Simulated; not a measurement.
# Zr2Ni: relaxation and properties

Aim: for Zr2Ni, relax cell and atoms, see whether it has a gap, which orbitals make up the states near it and how charge is shared and compare with the cell as listed.

Program: an electronic-structure code. Level of theory: DFT PBEsol, scalar-relativistic, plane waves, PAW. These are calculated values, not measurements.

## 1. The starting structure

The structure is tetragonal, space group I4/mcm (No. 140). The conventional cell has a = 6.477 Å, b = 6.477 Å, c = 5.241 Å, α = 90.00°, β = 90.00°, γ = 90.00°. Zr (site symmetry m2m) is surrounded by 4 Ni at 2.76 Å and 3 Zr at 2.98 to 3.07 Å. Around Ni (site symmetry 422) lie 2 Ni at 2.62 Å and 8 Zr at 2.76 Å.

Coordinates:

```cif
data_structure
_symmetry_space_group_name_H-M 'P 1'
_symmetry_Int_Tables_number 1
_cell_length_a 5.2766
_cell_length_b 5.2766
_cell_length_c 5.2766
_cell_angle_alpha 104.279
_cell_angle_beta 104.279
_cell_angle_gamma 120.446
_cell_volume 109.93
loop_
_atom_site_label
_atom_site_type_symbol
_atom_site_fract_x
_atom_site_fract_y
_atom_site_fract_z
_atom_site_occupancy
Zr1 Zr 0.16290 0.66290 0.82580 1
Zr2 Zr 0.66290 0.83710 0.50000 1
Zr3 Zr 0.83710 0.33710 0.17420 1
Zr4 Zr 0.33710 0.16290 0.50000 1
Ni1 Ni 0.75000 0.75000 0.00000 1
Ni2 Ni 0.25000 0.25000 0.00000 1
```

The structure comes from the Crystallography Open Database.

## 2. Quick check of gap, pressure and forces

input.yaml

```yaml
crystal:
  lattice:
    - [-3.2385, 3.2385, 2.6205]
    - [3.2385, -3.2385, 2.6205]
    - [3.2385, 3.2385, -2.6205]
  atoms:
    - { symbol: Zr, position: [0.1629, 0.6629, 0.8258] }
    - { symbol: Zr, position: [0.6629, 0.8371, 0.5] }
    - { symbol: Zr, position: [0.8371, 0.3371, 0.1742] }
    - { symbol: Zr, position: [0.3371, 0.1629, 0.5] }
    - { symbol: Ni, position: [0.75, 0.75, 0.0], spin: 2.0 }
    - { symbol: Ni, position: [0.25, 0.25, 0.0], spin: 2.0 }
basis:
  ecutwfc: 420
kpoints:
  mp_grid: { grid: [4, 4, 4] }
hamiltonian:
  xc: pbesol
scf:
  occupations: { method: gaussian, width: 0.1 }
  lower_state_search: "off"
output:
  forces: true
  stress: true
  eigenvalues: true
  populations: true
magnetization:
  spin_polarized: true
```

Run with:

```bash
$ dft run input.yaml --threads 1 --pin off --max-ram 2560MiB --backend cpu --events-out ev --progress --plain --runs-dir out
```

What it wrote, shortened:

```text
Warning: RAYON_NUM_THREADS=1 ignored (pool sized by the plan → 1); use --threads N
[...]
Pseudopotentials: kind: paw
Pseudopotential: Zr, paw, valence charge 12, recommended cutoff 420 eV (normal), Zr.paw
Pseudopotential: Ni, paw, valence charge 18, recommended cutoff 420 eV (normal), Ni.paw
Functional definition: PBEsol
[...]
Crystal: 6 atoms, lattice volume = 109.934 Å³
Basis set: ecut = 420 eV, 2145 PW (Γ), exchange–correlation on 72×72×72 points (8 copies of the dense FFT grid, shifted against one another)
Bands: 53, of which v1, the nominal top of the filled ones, is band 42 counted from 1 (41 counted from 0)
Symmetry: 16 space group operations
Space group: I4/mcm (ITA 140), of the structure as read, at distance tolerance 4.8e-5 Å
Magnetic group: BNS 140.541 (UNI 1201), of the structure as read, at distance tolerance 4.8e-5 Å
k-points: 13 of 64
[...]
WARN: the starting moments were not kept: the SCF closed with an absolute magnetisation of 3.0e-5 μB, where they sum to 4 μB in size (2 sites). That is at most 0.1 of that sum. Measured as dr2_m measures the in/out step, that magnetisation stands 3.6e-11 eV from none, at or under the [...]
--- Forces (eV/Å), atoms counted from 1 ---
  atom   1  Zr     0.04821246     0.04821246    -0.00000000
  atom   2  Zr    -0.04821246     0.04821246     0.00000000
  atom   3  Zr    -0.04821246    -0.04821246     0.00000000
  atom   4  Zr     0.04821246    -0.04821246    -0.00000000
  atom   5  Ni    -0.00000000     0.00000000     0.00000000
  atom   6  Ni     0.00000000     0.00000000     0.00000000
[...]
--- Stress (GPa, compression-positive) ---
       -4.093655       0.000000       0.000000
        0.000000      -4.093655       0.000000
        0.000000      -0.000000      -4.287557
  P = ⅓ Tr σ = -4.1583 GPa (-41.583 kbar)
--- Band table (eV; the first three rows and the last of 26) ---
[...]
--- Löwdin populations: 6 sites ---
  site symbol       q [e]    m [muB]
     0     Zr     11.9929     0.0000
     1     Zr     11.9929     0.0000
     2     Zr     11.9929     0.0000
     3     Zr     11.9929     0.0000
     4     Ni     17.6978    -0.0000
     5     Ni     17.6978    -0.0000
  spilling = 0.007530 (of n_electrons = 84.000000)
```

Wall time 15 s (1 thread of Arm Neoverse V2, shared host); peak memory 0.45 GiB.

Site by site:

```
atom  Löwdin electrons
 Zr1             11.99
 Zr2             11.99
 Zr3             11.99
 Zr4             11.99
 Ni5             17.70
 Ni6             17.70
```

The Löwdin counts miss 0.63 of the 84 electrons, which the atomic orbitals do not span, so they are no charges.

From the probe: pressure -4.2 GPa, largest force 0.07 eV/Å, gap on this mesh none (metal). By this gap the next run takes a mesh of 10×10×10.

(Continued in part 2 of 3.)
